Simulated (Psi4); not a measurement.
# PBE/cc-pVTZ run of BrF (SMILES FBr)

Aim: the energy change on altering one bond length of BrF at PBE/cc-pVTZ, from 2 runs. 

The calculation is run with Psi4 1.11.

2 further runs of the same task are left out: 2 that didn't finish.

**What was measured.**

From NIST CCCBDB, for the gas: dipole moment 1.42 D.

How close the calculation comes is told below.

### 1 Starting point

BrF has 2 atoms, charge 0, and is taken as a singlet. SMILES: `FBr`. The shape is that of a PBE0-D4/def2-TZVP optimisation.

Bond lengths: F1–Br2 1.754 Å.

### 2 Energy and forces at PBE/cc-pVTZ

Input file brf.xyz:

```xyz
2
BrF
F      0.000000     0.000000     0.023210
Br     0.000000     0.000000     1.776730
```

Input file calc.py:

```python
import psi4

psi4.set_memory(2200000000)
psi4.set_num_threads(1)
psi4.core.set_output_file('output.dat', False)

with open('brf.xyz') as f:
    atoms = ''.join(f.readlines()[2:])
mol = psi4.geometry('0 1\n' + atoms + 'symmetry c1\nno_reorient\nno_com')

psi4.set_options({
    'reference': 'rks',
    'puream': True,
    'e_convergence': 1e-09,
    'd_convergence': 1e-08,
    'scf_type': 'pk',
    'dft_radial_points': 99,
    'dft_spherical_points': 590,
})

e_tot, wfn = psi4.gradient("pbe/cc-pVTZ", return_wfn=True)
psi4.oeprop(wfn, "QUADRUPOLE", "LOWDIN_CHARGES", "DIPOLE")
print('gradient / Eh bohr^-1')
print(e_tot.np.round(6))
print(f'energy = {wfn.energy():.10f} Eh')
```

The run is started by

```
$ python calc.py
```

output.dat:

```text
[...]
  Running in c1 symmetry.
[...]
  Nuclear repulsion =   95.060690132447888
[...]
  Multiplicity = 1
[...]
  Nalpha       = 22
  Nbeta        = 22
[...]
    Number of basis functions: 73
[...]
   @RKS iter   1: -2673.30423058230735   -1.25831e+00   1.59215e-02 DIIS/ADIIS
[...]
   @RKS iter  10: -2673.54235466924456   -6.82121e-12   4.72243e-09 DIIS
[...]
    Orbital Energies [Eh]
    ---------------------
    Doubly Occupied:
       1A   -481.084321     2A    -61.887725     3A    -55.805046
       4A    -55.797240     5A    -55.797240     6A    -24.289425
       7A     -8.478464     8A     -6.363171     9A     -6.338836
      10A     -6.338836    11A     -2.563240    12A     -2.557085
      13A     -2.557085    14A     -2.539279    15A     -2.539279
      16A     -1.112111    17A     -0.727776    18A     -0.466380
      19A     -0.400992    20A     -0.400992    21A     -0.267743
      22A     -0.267743
[...]
  @RKS Final Energy: -2673.54235466924456
   => Energetics <=
    Nuclear Repulsion Energy =             95.0606901324478883
    One-Electron Energy =               -3909.2285809387690279
    Two-Electron Energy =                1241.8604749238566001
    DFT Exchange-Correlation Energy =    -101.2349387867799351
    Empirical Dispersion Energy =           0.0000000000000000
    VV10 Nonlocal Energy =                  0.0000000000000000
    Total Energy =                      -2673.5423546692445598
[...]
  -Total Gradient:
     Atom            X                  Y                   Z
    ------   -----------------  -----------------  -----------------
       1       -0.000000000000     0.000000000000     0.016466906371
       2       -0.000000000002     0.000000000001    -0.016455367563
[...]
 Multipole Moments:
 ------------------------------------------------------------------------------------
     Multipole            Electronic (a.u.)      Nuclear  (a.u.)        Total (a.u.)
 ------------------------------------------------------------------------------------
 L = 1.  Multiply by 2.5417464519 to convert [e a0] to [Debye]
 Dipole X            :          0.0000000            0.0000000            0.0000000
 Dipole Y            :          0.0000000            0.0000000            0.0000000
 Dipole Z            :       -117.4305406          117.9084034            0.4778627
 Magnitude           :                                                    0.4778627
 L = 2.  Multiply by 1.3450342976 to convert [e a0^2] to [Debye ang]
 Quadrupole XX       :        -17.2487190            0.0000000          -17.2487190
 Quadrupole XY       :         -0.0000000            0.0000000           -0.0000000
[...]
```

On the terminal:

```text
gradient / Eh bohr^-1
[[-0.        0.        0.016467]
 [-0.        0.       -0.016455]]
energy = -2673.5423546692 Eh
```

It took 2.5 min on 1 thread of Intel Xeon at 2.50GHz (Skylake/Cascade Lake), shared host; peak memory 1.3 GiB.

### 3 The distorted shape: the energy at PBE/cc-pVTZ

Input file job.inp:

```
memory 2.2 GB

molecule system {
  0 1
  F
  Br 1 2.6303
  symmetry c1
  no_reorient
  no_com
}

set basis cc-pVTZ
set puream true
set e_convergence 1e-09
set d_convergence 1e-08
set scf_type pk
set dft_radial_points 99
set dft_spherical_points 590

E, wfn = energy("pbe", return_wfn=True)
oeprop(wfn, "DIPOLE", "LOWDIN_CHARGES", "MULLIKEN_CHARGES")
print_variables()
```

The run is started by

```
$ psi4 -i job.inp -o job.out -n 1
```

job.out:

```text
[...]
  Running in c1 symmetry.
[...]
  Nuclear repulsion =   63.373311546610651
[...]
  Multiplicity = 1
[...]
  Nalpha       = 22
  Nbeta        = 22
[...]
    Number of basis functions: 73
[...]
   @RKS iter   1: -2673.17025644753448   -1.42774e+00   1.60869e-02 ADIIS/DIIS
[...]
   @RKS iter  22: -2673.45367313399402   -3.18323e-12   1.20202e-09 DIIS
[...]
    Orbital Energies [Eh]
    ---------------------
    Doubly Occupied:
       1A   -481.112248     2A    -61.915146     3A    -55.832938
       4A    -55.824628     5A    -55.824628     6A    -24.267025
       7A     -8.503830     8A     -6.389113     9A     -6.364013
      10A     -6.364013    11A     -2.588503    12A     -2.582555
      13A     -2.582555    14A     -2.564356    15A     -2.564356
      16A     -1.021381    17A     -0.753772    18A     -0.385298
      19A     -0.329169    20A     -0.329169    21A     -0.309475
      22A     -0.309475
[...]
  @RKS Final Energy: -2673.45367313399402
   => Energetics <=
    Nuclear Repulsion Energy =             63.3733115466106511
    One-Electron Energy =               -3845.4981781323999712
    Two-Electron Energy =                1209.7527883934776582
    DFT Exchange-Correlation Energy =    -101.0815949416825958
    Empirical Dispersion Energy =           0.0000000000000000
    VV10 Nonlocal Energy =                  0.0000000000000000
    Total Energy =                      -2673.4536731339940161
[...]
 Multipole Moments:
 ------------------------------------------------------------------------------------
     Multipole            Electronic (a.u.)      Nuclear  (a.u.)        Total (a.u.)
 ------------------------------------------------------------------------------------
 L = 1.  Multiply by 2.5417464519 to convert [e a0] to [Debye]
 Dipole X            :         -0.0000000            0.0000000           -0.0000000
 Dipole Y            :          0.0000000            0.0000000            0.0000000
 Dipole Z            :          3.3287784           -2.3006258            1.0281525
 Magnitude           :                                                    1.0281525
[...]
  Mulliken Charges: (a.u.)
   Center  Symbol    Alpha    Beta     Spin     Total
       1     F     4.60711  4.60711  0.00000 -0.21422
       2    BR    17.39289 17.39289  0.00000  0.21422
   Total alpha = 22.00000, Total beta = 22.00000, Total charge =  0.00000
  Lowdin Charges: (a.u.)
   Center  Symbol    Alpha    Beta     Spin     Total
       1     F     4.59797  4.59797  0.00000 -0.19595
       2    BR    17.40203 17.40203  0.00000  0.19595
  Total alpha = 22.00000, Total beta = 22.00000, Total charge =  0.00000
[...]
```

It took 55 s on 1 thread of Intel Xeon at 2.50GHz (Skylake/Cascade Lake), shared host; peak memory 1.3 GiB.

### 4 What came out

At PBE/cc-pVTZ:

| quantity | value |
| --- | --- |
| first shape: total energy | -2673.54235 Eh |
| first shape: dipole moment | 1.21 D |
| first shape: HOMO energy | -7.29 eV |
| first shape: LUMO energy | -4.38 eV |
| first shape: HOMO–LUMO gap | 2.90 eV |
| first shape: largest force on an atom | 0.847 eV/Å |
| distorted shape: total energy | -2673.45367 Eh |
| distorted shape: dipole moment | 2.61 D |
| distorted shape: HOMO energy | -8.42 eV |
| distorted shape: LUMO energy | -8.42 eV |
| distorted shape: HOMO–LUMO gap | 0.00 eV |
| energy change with the F1–Br2 bond stretched from 1.754 to 2.630 Å | 2.413 eV |

In words: One bond (distorted shape) is far stretched, which a spin-restricted single reference describes badly; a broken-symmetry solution may lie lower. With the F1–Br2 bond stretched from 1.754 to 2.630 Å the energy rises by 2.41 eV (56 kcal/mol). The first shape isn't relaxed at this level, so the change isn't measured from a minimum. A restricted reference can't describe the breaking bond well at this length. The largest force (first shape) is 0.85 eV/Å: the shape isn't a stationary point for this species at this level. Experiment gives 1.42 D for the dipole moment (NIST CCCBDB), so the computed value is 0.21 D (14 %) too low.
